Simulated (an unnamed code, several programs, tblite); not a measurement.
Energy against volume for LuTlSe2 (R-3m) from a database structure, at fixed shape and fractional coordinates, computed by several methods (PBE and r2SCAN, where shown, with plane waves in the unnamed code); the cell shown is that of r2SCAN+rVV10. With free coordinates or axes held, a curve is too stiff, and on another method's shape its minimum isn't the method's own volume. Space group R-3m (No. 166), trigonal; a = 4.053 Å, c = 23.120 Å in the conventional setting, 27.40 Å³ an atom. Lu has 6 Se at 2.81 Å; Tl has 6 Se at 3.28 Å; Se has 3 Lu at 2.81 Å and 3 Tl at 3.28 Å. No spin polarisation and no zero-point or thermal motion. Energies count from each curve's lowest point; fits are third-order Birch-Murnaghan.

```
CELL_PARAMETERS angstrom
2.02631 1.16989 7.70675
-2.02631 1.16989 7.70675
0.00000 -2.33978 7.70675
ATOMIC_POSITIONS crystal
Lu 0.00000 0.00000 0.00000
Tl 0.50000 0.50000 0.50000
Se 0.73396 0.73396 0.73396
Se 0.26604 0.26604 0.26604
```

GFN1-xTB (tblite), on the shape of the cell shown, as a cluster of 108 atoms at the zone centre:
```tsv
V (Å³/atom)	E (meV/atom)
24.115	75.99
25.760	16.05
27.404	0.00
29.048	16.41
30.692	51.44
```
The points scatter about the fit by more than 0.3 meV an atom, so no fit is quoted.

light PBE (260 eV and a coarse mesh), on the shape of the cell shown:
```
V (Å³/atom)  E (meV/atom)
     25.212         71.23
     26.308         37.78
     27.404          7.66
     28.500          0.00
     29.596          3.50
     30.692         23.52
```
The points scatter about the fit by more than 0.3 meV an atom, since at so low a cutoff the number of plane waves jumps with the volume, so no fit is quoted.

Wall-clock times, where recorded: PBE single point in the unnamed code (6 runs, 4 atoms), 1 to 1.4 s each on 2 threads. They ran on Arm Neoverse V2. The times give a sense of scale. The hosts were shared, so the times are rough. The unnamed code was a development build.
